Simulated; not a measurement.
# NiB2W2: one candidate structure, part 2 of 2

Aim: relax NiB2W2 from this start, structure listed in a database for this formula (Immm, No. 71), and see where it ends.

DFT PBE, scalar-relativistic, plane waves, PAW.

## 4. Full relaxation

Contents of input.yaml:

```yaml
crystal:
  lattice:
    - [-1.6036904718, 2.2866941361, 3.5519943631]
    - [1.6036904718, -2.2866941361, 3.5519943631]
    - [1.6036904718, 2.2866941361, -3.5519943631]
  atoms:
    - { symbol: Ni, position: [0.0, 0.0, 0.0] }
    - { symbol: B, position: [0.7028001038, 0.5, 0.2028001038] }
    - { symbol: B, position: [0.2971998962, 0.5, 0.7971998962] }
    - { symbol: W, position: [0.6998307792, 0.1998307792, 0.5] }
    - { symbol: W, position: [0.3001692208, 0.8001692208, 0.5] }
basis:
  ecutwfc: 420
kpoints:
  mp_grid: { grid: [14, 14, 14] }
hamiltonian:
  xc: pbe
scf:
  occupations: { method: gaussian, width: 0.1 }
output:
  forces: true
  stress: true
  eigenvalues: true
relax:
  adjacent_minimum: "off"
  f_tol: 0.01
  max_steps: 80
  cell: { stress_tol: 0.05 }
```

On the command line:

```console
$ dft run input.yaml --threads 1 --pin off --max-ram 2560MiB --backend cpu --events-out ev --progress --plain --runs-dir out
```

The program printed:

```text
Warning: RAYON_NUM_THREADS=1 ignored (pool sized by the plan → 1); use --threads N
Engine: dft, aarch64-unknown-linux-gnu
Pseudopotentials: kind: paw
Pseudopotential: Ni, paw, valence charge 18, recommended cutoff 420 eV (normal), Ni.paw
Pseudopotential: B, paw, valence charge 3, recommended cutoff 420 eV (normal), B.paw
Pseudopotential: W, paw, valence charge 14, recommended cutoff 420 eV (normal), W.paw
Functional definition: PBE
  parameter kappa = 0.804
  parameter beta = 0.06672455060314922
  exchange = pbe_x(kappa = kappa, mu = beta*pi^2/3)
  correlation = pbe_c(beta = beta)
Crystal: 5 atoms, lattice volume = 52.103 Å³
Basis set: ecut = 420 eV, 1029 PW (Γ), exchange–correlation on 64×64×64 points (8 copies of the dense FFT grid, shifted against one another)
Bands: 32, of which v1, the nominal top of the filled ones, is band 26 counted from 1 (25 counted from 0)
Symmetry: 8 space group operations
Space group: Immm (ITA 71), of the structure as read, at distance tolerance 3.7e-5 Å
k-points: 428 of 2744
Non-local potential: Ni, projectors of the file, l = 0: 3, l = 1: 2, l = 2: 3, l = 3: 1
Non-local potential: B, projectors of the file, l = 0: 2, l = 1: 2, l = 2: 1
Non-local potential: W, projectors of the file, l = 0: 3, l = 1: 2, l = 2: 2, l = 3: 1
PAW form: soft (Blöchl's): semilocal exchange-correlation on the pseudo side does not see the compensation charge
PAW one-centre angular grid: Ni, 590 points (default); XC on 64 Gauss nodes
PAW one-centre angular grid: B, 110 points (default); XC on 64 Gauss nodes
PAW one-centre angular grid: W, 590 points (default); XC on 64 Gauss nodes
Initial density: superposition of atomic densities (neutral atoms: chi_scale 0, normalization atom), corrected by the library's trained network
Initial wavefunctions: pseudopotential atomic-orbital guess
Functional: x = pbe(κ = 0.804, μ = 0.2195149727645171), c = pbe(β = 0.06672455060314922)
SCF iter   1: F=—  HF=-26923.413617 eV  |F-HF|=—  |Δ(HF+E_count)|=         —  Δρ=3.56e-3  dr2=2.62e-3  ethr=1.77e-3  ⟨swp⟩=5.3  Hψ=52502  notcnv=0
preconditioner: auto → Kerker (q_TF=auto, 2.727 Å⁻¹)  [metal: Δε(μ)=0.006 eV  Ē_g=6.966 eV  σ=0.100 eV  W_gap=0.04  n_scr=14 (ndim 8)  ℏωp=27.2 eV  f_vac=0.000  D(μ)=1.47/eV (n_scr^D=10)]
SCF iter   2: F=—  HF=-26923.414087 eV  |F-HF|=—  |Δ(HF+E_count)|=   4.70e-4  Δρ=1.83e-3  dr2=7.30e-4  ethr=5.03e-6  ⟨swp⟩=2.2  Hψ=26028  notcnv=0  defer=1
SCF iter   3: F=—  HF=-26923.414153 eV  |F-HF|=—  |Δ(HF+E_count)|=   6.62e-5  Δρ=4.40e-4  dr2=6.29e-5  ethr=1.40e-6  ⟨swp⟩=2.0  Hψ=18751  notcnv=0  defer=1
SCF iter   4: F=—  HF=-26923.414144 eV  |F-HF|=—  |Δ(HF+E_count)|=   9.73e-6  Δρ=9.67e-5  dr2=3.56e-6  ethr=1.21e-7  ⟨swp⟩=2.1  Hψ=17462  notcnv=0  defer=1
SCF iter   5: F=—  HF=-26923.414143 eV  |F-HF|=—  |Δ(HF+E_count)|=   3.06e-7  Δρ=3.55e-5  dr2=5.52e-7  ethr=6.85e-9  ⟨swp⟩=2.0  Hψ=22281  notcnv=0  defer=1
SCF iter   6: F=-26923.414143 eV  HF=-26923.414143 eV  |F-HF|=1.56e-8  |Δ(HF+E_count)|=   9.20e-8  Δρ=5.52e-6  dr2=1.35e-8  ethr=1.92e-10  ⟨swp⟩=7.8  Hψ=55302  notcnv=0
SCF 1 converged in 6 iterations: F = -26923.414143 eV  dr2 = 1.35e-8
relax step   1: F+E_penalty+E_count = -26923.41414313 eV  Δ(F+E_penalty+E_count) = +0.000e0 eV  max|allowed force component| = 8.646e-2 eV/Å  Δτ_max = 0.0000 Å  P = -0.068 GPa  Ω = 52.103 Å³  (6 SCF iters, dr2 threshold 1.00e-7 eV, accepted)
Crystal: 5 atoms, lattice volume = 52.072 Å³
Initial density: handed on by an earlier stage of this run
Initial wavefunctions: those handed on with the density
iter 1 solved again at ethr=2.60e-7 eV; its pass at ethr=3.10e-3 eV (dr2=1.35e-4 eV) is discarded
SCF iter   1: F=—  HF=-26923.414391 eV  |F-HF|=—  |Δ(HF+E_count)|=         —  Δρ=6.15e-4  dr2=1.46e-4  ethr=2.60e-7  ⟨swp⟩=2.4  Hψ=63340  notcnv=0
preconditioner: auto → Kerker (q_TF=auto, 2.728 Å⁻¹)  [metal: Δε(μ)=0.005 eV  Ē_g=6.959 eV  σ=0.100 eV  W_gap=0.03  n_scr=14 (ndim 8)  ℏωp=27.2 eV  f_vac=0.000  D(μ)=1.49/eV (n_scr^D=10)]
SCF iter   2: F=—  HF=-26923.414358 eV  |F-HF|=—  |Δ(HF+E_count)|=   3.27e-5  Δρ=3.64e-4  dr2=6.05e-5  ethr=2.60e-7  ⟨swp⟩=1.0  Hψ=13696  notcnv=0
SCF iter   3: F=—  HF=-26923.414338 eV  |F-HF|=—  |Δ(HF+E_count)|=   1.99e-5  Δρ=4.63e-5  dr2=1.57e-6  ethr=1.16e-7  ⟨swp⟩=2.0  Hψ=19512  notcnv=0
iter 4 did not close the SCF: its close was put off for the readings that it lacked (scf_convergence_deferred on its scf_iter line)
SCF iter   4: F=-26923.414338 eV  HF=-26923.414338 eV  |F-HF|=2.63e-8  |Δ(HF+E_count)|=   5.09e-7  Δρ=1.29e-5  dr2=4.06e-8  ethr=3.02e-9  ⟨swp⟩=2.0  Hψ=19691  notcnv=0
iter 5 did not close the SCF: its close was put off for the readings that it lacked (scf_convergence_deferred on its scf_iter line)
SCF iter   5: F=-26923.414338 eV  HF=-26923.414338 eV  |F-HF|=1.00e-8  |Δ(HF+E_count)|=   1.03e-9  Δρ=5.58e-6  dr2=1.01e-8  ethr=7.80e-11  ⟨swp⟩=2.1  Hψ=21727  notcnv=0
SCF iter   6: F=-26923.414338 eV  HF=-26923.414338 eV  |F-HF|=3.35e-10  |Δ(HF+E_count)|=  8.95e-10  Δρ=1.10e-6  dr2=3.62e-10  ethr=1.95e-11  ⟨swp⟩=2.0  Hψ=39394  notcnv=0
SCF 2 converged in 6 iterations: F = -26923.414338 eV  dr2 = 3.62e-10
relax step   2: F+E_penalty+E_count = -26923.41433760 eV  Δ(F+E_penalty+E_count) = -1.945e-4 eV  max|allowed force component| = 5.973e-2 eV/Å  Δτ_max = 0.0053 Å  P = +0.006 GPa  Ω = 52.072 Å³  energy of the carried Pulay correction = +2.694e-5 eV  (6 SCF iters, dr2 threshold 4.67e-7 eV, accepted)
Crystal: 5 atoms, lattice volume = 52.079 Å³
iter 1 solved again at ethr=4.93e-8 eV; its pass at ethr=3.10e-3 eV (dr2=2.56e-5 eV) is discarded
SCF iter   1: F=—  HF=-26923.414535 eV  |F-HF|=—  |Δ(HF+E_count)|=         —  Δρ=2.55e-4  dr2=2.82e-5  ethr=4.93e-8  ⟨swp⟩=2.7  Hψ=63560  notcnv=0
preconditioner: auto → Kerker (q_TF=auto, 2.728 Å⁻¹)  [metal: Δε(μ)=0.007 eV  Ē_g=6.960 eV  σ=0.100 eV  W_gap=0.04  n_scr=14 (ndim 8)  ℏωp=27.2 eV  f_vac=0.000  D(μ)=1.48/eV (n_scr^D=10)]
SCF iter   2: F=—  HF=-26923.414523 eV  |F-HF|=—  |Δ(HF+E_count)|=   1.17e-5  Δρ=1.50e-4  dr2=1.17e-5  ethr=4.93e-8  ⟨swp⟩=1.0  Hψ=13696  notcnv=0
SCF iter   3: F=—  HF=-26923.414519 eV  |F-HF|=—  |Δ(HF+E_count)|=   4.02e-6  Δρ=2.12e-5  dr2=3.29e-7  ethr=2.26e-8  ⟨swp⟩=2.0  Hψ=19508  notcnv=0
iter 4 did not close the SCF: its close was put off for the readings that it lacked (scf_convergence_deferred on its scf_iter line)
SCF iter   4: F=-26923.414519 eV  HF=-26923.414519 eV  |F-HF|=6.71e-8  |Δ(HF+E_count)|=   1.04e-7  Δρ=1.36e-5  dr2=6.24e-8  ethr=6.33e-10  ⟨swp⟩=2.0  Hψ=19647  notcnv=0
iter 5 did not close the SCF: its close was put off for the readings that it lacked (scf_convergence_deferred on its scf_iter line)
SCF iter   5: F=-26923.414519 eV  HF=-26923.414519 eV  |F-HF|=1.15e-9  |Δ(HF+E_count)|=   6.89e-9  Δρ=2.61e-6  dr2=1.85e-9  ethr=1.20e-10  ⟨swp⟩=2.0  Hψ=17291  notcnv=0
SCF iter   6: F=-26923.414519 eV  HF=-26923.414519 eV  |F-HF|=4.37e-11  |Δ(HF+E_count)|=  2.15e-10  Δρ=5.27e-7  dr2=9.09e-11  ethr=3.57e-12  ⟨swp⟩=1.9  Hψ=36237  notcnv=0
SCF 3 converged in 6 iterations: F = -26923.414519 eV  dr2 = 9.09e-11
relax step   3: F+E_penalty+E_count = -26923.41451907 eV  Δ(F+E_penalty+E_count) = -1.815e-4 eV  max|allowed force component| = 1.099e-2 eV/Å  Δτ_max = 0.0020 Å  P = +0.014 GPa  Ω = 52.079 Å³  energy of the carried Pulay correction = +2.155e-5 eV  (6 SCF iters, dr2 threshold 3.19e-7 eV, accepted)
Crystal: 5 atoms, lattice volume = 52.075 Å³
iter 1 solved again at ethr=1.77e-8 eV; its pass at ethr=3.10e-3 eV (dr2=9.23e-6 eV) is discarded
SCF iter   1: F=—  HF=-26923.414531 eV  |F-HF|=—  |Δ(HF+E_count)|=         —  Δρ=9.79e-5  dr2=9.28e-6  ethr=1.77e-8  ⟨swp⟩=1.6  Hψ=54504  notcnv=0
SCF iter   2: F=—  HF=-26923.414524 eV  |F-HF|=—  |Δ(HF+E_count)|=   7.30e-6  Δρ=5.95e-5  dr2=3.83e-6  ethr=1.77e-8  ⟨swp⟩=1.0  Hψ=13701  notcnv=0
SCF iter   3: F=—  HF=-26923.414528 eV  |F-HF|=—  |Δ(HF+E_count)|=   3.82e-6  Δρ=9.55e-6  dr2=6.48e-8  ethr=7.36e-9  ⟨swp⟩=2.0  Hψ=19417  notcnv=0
iter 4 did not close the SCF: its close was put off for the readings that it lacked (scf_convergence_deferred on its scf_iter line)
SCF iter   4: F=-26923.414528 eV  HF=-26923.414528 eV  |F-HF|=5.27e-9  |Δ(HF+E_count)|=   8.38e-9  Δρ=4.57e-6  dr2=5.97e-9  ethr=1.25e-10  ⟨swp⟩=2.0  Hψ=19832  notcnv=0
iter 5 did not close the SCF: its close was put off for the readings that it lacked (scf_convergence_deferred on its scf_iter line)
SCF iter   5: F=-26923.414528 eV  HF=-26923.414528 eV  |F-HF|=4.87e-10  |Δ(HF+E_count)|=   1.08e-9  Δρ=1.05e-6  dr2=5.24e-10  ethr=1.15e-11  ⟨swp⟩=2.0  Hψ=22760  notcnv=0
SCF iter   6: F=-26923.414528 eV  HF=-26923.414528 eV  |F-HF|=7.28e-12  |Δ(HF+E_count)|=  1.02e-10  Δρ=2.05e-7  dr2=2.52e-11  ethr=1.01e-12  ⟨swp⟩=1.7  Hψ=39966  notcnv=0
SCF 4 converged in 6 iterations: F = -26923.414528 eV  dr2 = 2.52e-11
relax step   4: F+E_penalty+E_count = -26923.41452752 eV  Δ(F+E_penalty+E_count) = -8.452e-6 eV  max|allowed force component| = 2.977e-3 eV/Å  Δτ_max = 0.0006 Å  P = +0.048 GPa  Ω = 52.075 Å³  energy of the carried Pulay correction = +2.492e-5 eV  (6 SCF iters, dr2 threshold 7.55e-9 eV, accepted)
Crystal: 5 atoms, lattice volume = 52.083 Å³
iter 1 solved again at ethr=1.48e-9 eV; its pass at ethr=3.10e-3 eV (dr2=7.72e-7 eV) is discarded
SCF iter   1: F=—  HF=-26923.414530 eV  |F-HF|=—  |Δ(HF+E_count)|=         —  Δρ=4.61e-5  dr2=8.28e-7  ethr=1.48e-9  ⟨swp⟩=3.0  Hψ=64433  notcnv=0
preconditioner: auto → Kerker (q_TF=auto, 2.728 Å⁻¹)  [metal: Δε(μ)=0.007 eV  Ē_g=6.958 eV  σ=0.100 eV  W_gap=0.04  n_scr=14 (ndim 8)  ℏωp=27.2 eV  f_vac=0.000  D(μ)=1.48/eV (n_scr^D=10)]
SCF iter   2: F=—  HF=-26923.414523 eV  |F-HF|=—  |Δ(HF+E_count)|=   6.61e-6  Δρ=2.14e-5  dr2=1.94e-7  ethr=1.48e-9  ⟨swp⟩=1.1  Hψ=13750  notcnv=0
SCF iter   3: F=—  HF=-26923.414523 eV  |F-HF|=—  |Δ(HF+E_count)|=   5.13e-8  Δρ=7.61e-6  dr2=2.59e-8  ethr=3.73e-10  ⟨swp⟩=2.4  Hψ=19020  notcnv=0
iter 4 did not close the SCF: its close was put off for the readings that it lacked (scf_convergence_deferred on its scf_iter line)
SCF iter   4: F=-26923.414523 eV  HF=-26923.414523 eV  |F-HF|=8.15e-10  |Δ(HF+E_count)|=   4.58e-9  Δρ=1.82e-6  dr2=1.38e-9  ethr=4.97e-11  ⟨swp⟩=2.0  Hψ=18078  notcnv=0
iter 5 did not close the SCF: its close was put off for the readings that it lacked (scf_convergence_deferred on its scf_iter line)
SCF iter   5: F=-26923.414523 eV  HF=-26923.414523 eV  |F-HF|=6.91e-11  |Δ(HF+E_count)|=  2.84e-10  Δρ=3.58e-7  dr2=5.15e-11  ethr=2.66e-12  ⟨swp⟩=2.0  Hψ=19046  notcnv=0
SCF iter   6: F=-26923.414523 eV  HF=-26923.414523 eV  |F-HF|=3.64e-12  |Δ(HF+E_count)|=  1.46e-11  Δρ=1.25e-7  dr2=7.95e-12  ethr=1.00e-12  ⟨swp⟩=2.0  Hψ=35997  notcnv=0
SCF 5 converged in 6 iterations: F = -26923.414523 eV  dr2 = 7.95e-12
relax step   5: F+E_penalty+E_count = -26923.41452294 eV  Δ(F+E_penalty+E_count) = +4.587e-6 eV  max|allowed force component| = 3.253e-4 eV/Å  Δτ_max = 0.0002 Å  P = -0.009 GPa  Ω = 52.083 Å³  energy of the carried Pulay correction = +1.731e-5 eV  (6 SCF iters, dr2 threshold 1.86e-8 eV, accepted)
Initial wavefunctions: pseudopotential atomic-orbital guess (no wavefunctions were taken with the density)
iter 1 solved again at ethr=1.55e-7 eV; its pass at ethr=3.10e-3 eV (dr2=8.04e-5 eV) is discarded
SCF iter   1: F=—  HF=-26923.414501 eV  |F-HF|=—  |Δ(HF+E_count)|=         —  Δρ=9.55e-5  dr2=9.79e-8  ethr=1.55e-7  ⟨swp⟩=3.5  Hψ=88051  notcnv=0
SCF iter   2: F=—  HF=-26923.414504 eV  |F-HF|=—  |Δ(HF+E_count)|=   3.06e-6  Δρ=4.86e-5  dr2=2.54e-8  ethr=1.88e-10  ⟨swp⟩=2.9  Hψ=25852  notcnv=0
SCF iter   3: F=—  HF=-26923.414506 eV  |F-HF|=—  |Δ(HF+E_count)|=   1.73e-6  Δρ=1.40e-6  dr2=5.71e-10  ethr=4.89e-11  ⟨swp⟩=1.0  Hψ=13696  notcnv=0
iter 4 did not close the SCF: its close was put off for the readings that it lacked (scf_convergence_deferred on its scf_iter line)
SCF iter   4: F=-26923.414506 eV  HF=-26923.414506 eV  |F-HF|=2.18e-11  |Δ(HF+E_count)|=    0.00e0  Δρ=2.15e-7  dr2=1.13e-11  ethr=1.10e-12  ⟨swp⟩=2.0  Hψ=18870  notcnv=0
iter 5 did not close the SCF: its close was put off for the readings that it lacked (scf_convergence_deferred on its scf_iter line)
SCF iter   5: F=-26923.414506 eV  HF=-26923.414506 eV  |F-HF|=7.28e-12  |Δ(HF+E_count)|=    0.00e0  Δρ=5.71e-8  dr2=6.14e-13  ethr=1.00e-12  ⟨swp⟩=1.0  Hψ=13696  notcnv=0
iter 6 did not close the SCF: its close was put off for the readings that it lacked (scf_convergence_deferred on its scf_iter line)
SCF iter   6: F=-26923.414506 eV  HF=-26923.414506 eV  |F-HF|=3.64e-12  |Δ(HF+E_count)|=  3.64e-12  Δρ=5.54e-9  dr2=8.50e-15  ethr=1.00e-12  ⟨swp⟩=1.0  Hψ=13696  notcnv=0
iter 7 did not close the SCF: its close was put off for the readings that it lacked (scf_convergence_deferred on its scf_iter line)
SCF iter   7: F=-26923.414506 eV  HF=-26923.414506 eV  |F-HF|=7.28e-12  |Δ(HF+E_count)|=  1.46e-11  Δρ=1.27e-9  dr2=9.04e-16  ethr=1.00e-12  ⟨swp⟩=1.0  Hψ=13696  notcnv=0
SCF iter   8: F=-26923.414506 eV  HF=-26923.414506 eV  |F-HF|=1.46e-11  |Δ(HF+E_count)|=  3.64e-12  Δρ=6.67e-10  dr2=2.26e-16  ethr=1.00e-12  ⟨swp⟩=1.8  Hψ=31571  notcnv=0
SCF 6 converged in 8 iterations: F = -26923.414506 eV  dr2 = 2.26e-16
relax step   6: F+E_penalty+E_count = -26923.41450554 eV  Δ(F+E_penalty+E_count) = +1.740e-5 eV  max|allowed force component| = 3.132e-4 eV/Å  Δτ_max = 0.0000 Å  P = -0.009 GPa  Ω = 52.083 Å³  stress off target by 1.56e-2 GPa  SCF on the basis re-selected at this cell (its energy is not comparable with the rows above)  (8 SCF iters)
basis re-selected at this cell: Δ(F+E_penalty+E_count) = +1.740e-5 eV, ΔP = -0.000 GPa vs the last step (what re-selecting the basis moved, of the pressure what is left beyond the Pulay correction that the steps carried, after the strain that the cell walked since its last selection, with what the two solves' SCF thresholds leave and, on support functions, any second-order correction that the steps lacked; it is no measure of the basis error at this ecutwfc). This SCF's stress stands 1.56e-2 GPa from its target on what of the cell is left free (relax.cell.stress_tol is 5.00e-2 GPa) and its largest allowed force component is 3.13e-4 eV/Å (relax.f_tol is 1.00e-2 eV/Å): within both
SCF converged after 8 iterations
Free energy (F): -26923.414506 eV
Harris-Foulkes:  -26923.414506 eV  (|F-HF|=1.46e-11)
Internal energy: -26923.407087 eV  (E = F + TS)
E sigma→0 (E₀):  -26923.410796 eV
Entropy (-TS):   -0.007419 eV (-1.484 meV/atom)
Fermi energy:    20.962490 eV
--- Per-component energies (eV) ---
  E_band       = -388.701070
  E_kinetic    = 1285.035098
  E_local      = -5302.165243  (includes V_loc(G=0)·N_el)
  E_nonlocal   = 653.811629
  E_hartree    = 2209.662046
  E_xc         = -686.883402
  E_vxc        = -668.554670  (∫ρ·V_xc dr)
  E_paw        = -18909.216892  (= ΣΔE_a)
  E_vpaw       = -776.152330  (= ΣTr[D̂ρ^β])
  E_aug_tail   = 0.000353  (compensation charges beyond the density's cutoff)
  E_ewald      = -6173.650675
  E_smearing   = -0.007419  (= −TS)
  E_closure    = 0.000000  (closes the sum)
  Σ components = -26923.414506   (vs F -26923.414506, Δ=0.00e0)
--- Forces (eV/Å), atoms counted from 1 ---
  atom   1  Ni     0.00000000     0.00000000    -0.00000000
  atom   2  B      0.00000000     0.00031316     0.00000000
  atom   3  B      0.00000000    -0.00031316     0.00000000
  atom   4  W      0.00000000     0.00000000    -0.00024445
  atom   5  W      0.00000000     0.00000000     0.00024445
  max |Σ_I F_I| component: 5.42e-20 eV/Å
--- Stress (GPa, compression-positive) ---
       -0.010159       0.000000       0.000000
        0.000000      -0.015555       0.000000
        0.000000       0.000000      -0.001933
  P = ⅓ Tr σ = -0.0092 GPa (-0.092 kbar)
--- Band table (eV; the first three rows and the last of 428) ---
  k-point 0: bands = ["-82.9673", "-53.4467", "-53.3646", "-43.4959", "-43.3715", "-43.2441", "-17.9509", "-17.8954", "-17.6987", "-17.6080", "-17.4762", "-17.3251", "7.9307", "13.3868", "14.6604", "15.1183", "16.0838", "16.1348", "16.2662", "17.3814", "17.7918", "18.1047", "18.1245", "19.3348", "19.7117", "20.4933", "22.7537", "23.2453", "23.8681", "24.4489", "25.3744", "26.1091"]
  k-point 1: bands = ["-82.9673", "-53.4448", "-53.3658", "-43.4959", "-43.3718", "-43.2440", "-17.9366", "-17.8974", "-17.7064", "-17.5993", "-17.4945", "-17.3389", "8.0515", "13.2062", "14.7992", "15.2209", "15.7580", "16.1937", "16.5529", "17.3031", "17.9313", "17.9345", "18.2220", "19.3577", "19.7102", "20.2963", "22.7446", "23.1357", "23.7440", "24.7490", "25.5429", "25.9465"]
  k-point 2: bands = ["-82.9672", "-53.4394", "-53.3691", "-43.4958", "-43.3728", "-43.2440", "-17.9044", "-17.9032", "-17.7176", "-17.5771", "-17.5551", "-17.3673", "8.3995", "12.8426", "14.8703", "15.5001", "15.7066", "16.3213", "16.7548", "17.0496", "17.6996", "18.1606", "18.2999", "19.4041", "19.7818", "19.8963", "22.6397", "22.8759", "23.6834", "25.0184", "25.4541", "26.1762"]
  k-point 427: bands = ["-82.9673", "-53.4276", "-53.3840", "-43.4960", "-43.3715", "-43.2434", "-17.9882", "-17.9631", "-17.7394", "-17.5546", "-17.4365", "-17.2883", "10.0634", "12.3646", "12.8509", "15.4371", "15.9187", "16.2516", "17.1569", "17.7890", "17.8940", "18.2524", "18.8438", "19.5666", "19.8412", "20.2006", "20.9883", "21.4920", "22.4056", "22.4234", "22.9207", "24.0673"]
--- Relaxed structure (5 steps of the walk, 5 accepted, 1 SCFs on fresh bases) ---
  F+E_penalty+E_count = -26923.41450554 eV   max|allowed force component| = 3.132e-4 eV/Å   (the final SCF, on the basis selected at the relaxed cell)
  cell:  # Å, volume = 52.0833 Å³
    - [-1.6024310013631962, 2.2873064078199286, 3.552504195643757]
    - [1.6024310013631962, -2.2873064078199286, 3.552504195643757]
    - [1.6024310013631962, 2.2873064078199286, -3.552504195643757]
  atoms:
    - { symbol: Ni, position: [-9.48270392064442e-21, 1.9902404751567085e-34, -9.482703920644236e-21] }
    - { symbol: B, position: [0.7024130790572327, 0.5000000000000001, 0.2024130790572326] }
    - { symbol: B, position: [0.29758692094276745, 0.49999999999999994, 0.7975869209427674] }
    - { symbol: W, position: [0.7003005573138932, 0.200300557313893, 0.5000000000000001] }
    - { symbol: W, position: [0.29969944268610693, 0.7996994426861068, 0.5] }
```

It took 4.5 min on 1 thread of Arm Neoverse V1, shared host; peak memory 0.8 GiB.

Relaxation path:

| step | energy from step 1 (eV/cell) | largest force component (eV/Å) | pressure (GPa) | volume (Å³) |
| --- | --- | --- | --- | --- |
| 1 | 0.0000 | 0.0865 | -0.07 | 52.10 |
| 2 | -0.0002 | 0.0597 | 0.01 | 52.07 |
| 3 | -0.0004 | 0.0110 | 0.01 | 52.08 |
| 4 | -0.0004 | 0.0030 | 0.05 | 52.07 |
| 5 | -0.0004 | 0.0003 | -0.01 | 52.08 |
| 6 | -0.0004 | 0.0003 | -0.01 | 52.08 |

Step 1 is the start. Step 6 repeats the geometry before it on a plane-wave basis chosen anew for that cell, so its energy need not be comparable with the rows above.

Lengths and angles in the start's conventional setting:

|  | before | after | change |
| --- | --- | --- | --- |
| a (Å) | 3.207 | 3.205 | -0.1 % |
| b (Å) | 4.573 | 4.575 | 0.0 % |
| c (Å) | 7.104 | 7.105 | 0.0 % |
| volume (Å³/atom) | 10.42 | 10.42 | 0.0 % |
| shortest distance (Å) | 1.855 | 1.852 | -0.2 % |
| space group (0.01 Å) | Immm | Immm | same |

Forces and stress were held to the start's 8 operations: a distortion of lower symmetry was not tested.

## 5. Results

What follows sums up all 2 parts. Changes of volume or cell count from the first structure of part 1.

Formation energies count from the elements, computed with the same settings in runs not shown here.

| quantity | value |
| --- | --- |
| cell (conventional) | a = 3.205 Å, b = 4.575 Å, c = 7.105 Å, α = 90.00°, β = 90.00°, γ = 90.00° |
| space group | Immm (No. 71) |
| volume | 10.42 Å³/atom |
| gap on the mesh | none (metal) |
| formation energy from the elements | -0.442 eV/atom |

The space group stayed Immm, and from the first guess the volume went from 10.26 to 10.42 Å³/atom. With -0.44 eV/atom it lies under the elements, which doesn't yet make it stable against other compounds of them. Spin-orbit coupling is left out for W. A spin-polarised run here lost its starting moments, which speaks against magnetism, though one start doesn't rule it out.
